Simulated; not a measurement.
# MgSe: the cost of one run

Program: an electronic-structure code. Level of theory: DFT PBEsol, scalar-relativistic, plane waves, PAW. These are calculated values, not measurements.

1 further run of the same task is left out (set aside as unsound or not needed).

### Step 1. The structure to begin with

Symmetry: P6_3mc, No. 186, hexagonal system. Conventional cell: a = 4.220 Å, b = 4.220 Å, c = 6.783 Å, α = 90.00°, β = 90.00°, γ = 120.00°. Mg (site symmetry 3m) is surrounded by 4 Se at 2.57 to 2.58 Å. Se (site symmetry 3m) has 4 Mg at 2.57 to 2.58 Å as nearest neighbours.

Structure file:

```
CELL_PARAMETERS angstrom
4.22007 0.00000 0.00000
-2.11003 3.65468 0.00000
0.00000 0.00000 6.78303
ATOMIC_POSITIONS crystal
Mg 0.66667 0.33333 0.49761
Mg 0.33333 0.66667 0.99761
Se 0.66667 0.33333 0.87739
Se 0.33333 0.66667 0.37739
```

It goes back to an entry of the Materials Project, which need not be the stable form.

This cell was relaxed beforehand with the same method: volume 26.15 Å³/atom, gap on the mesh 2.52 eV.

### Step 2. Plan of the line

The energy is mapped over two homogeneous strains (x along [1 0 0], y along [1 2 0], z along [0 0 1] of the conventional cell).

The axes are (1) normal strain along x: 5 values from −7.0 %; (2) normal strain along y: 5 values from −7.0 %.

Nothing else is relaxed (fractional coordinates fixed). Energies count from the relaxed crystal. Points are written as (first, second).

### Step 3. The run at (−7.0 %, −7.0 %)

input.yaml

```yaml
crystal:
  lattice:
    - [3.9246609141, 0.0, 0.0]
    - [-1.962330457, 3.3988560528, 0.0]
    - [0.0, 0.0, 6.7830314431]
  atoms:
    - { symbol: Mg, position: [0.6666666667, 0.3333333333, 0.4976091888] }
    - { symbol: Mg, position: [0.3333333333, 0.6666666667, 0.9976091888] }
    - { symbol: Se, position: [0.6666666667, 0.3333333333, 0.8773908112] }
    - { symbol: Se, position: [0.3333333333, 0.6666666667, 0.3773908112] }
basis:
  ecutwfc: 520.0
kpoints:
  mp_grid: { grid: [6, 6, 4] }
hamiltonian:
  xc: pbesol
scf:
  occupations: { method: gaussian, width: 0.05 }
output:
  forces: true
  stress: true
  eigenvalues: true
```

Started as:

```
> dft run input.yaml --threads 1 --pin off --max-ram 2048MiB --backend cpu --events-out ev --progress --plain --runs-dir out
```

What time and memory should one allow on 1 thread of Arm Neoverse V1, shared host?

About 6.6 s, with a peak of 0.34 GiB.
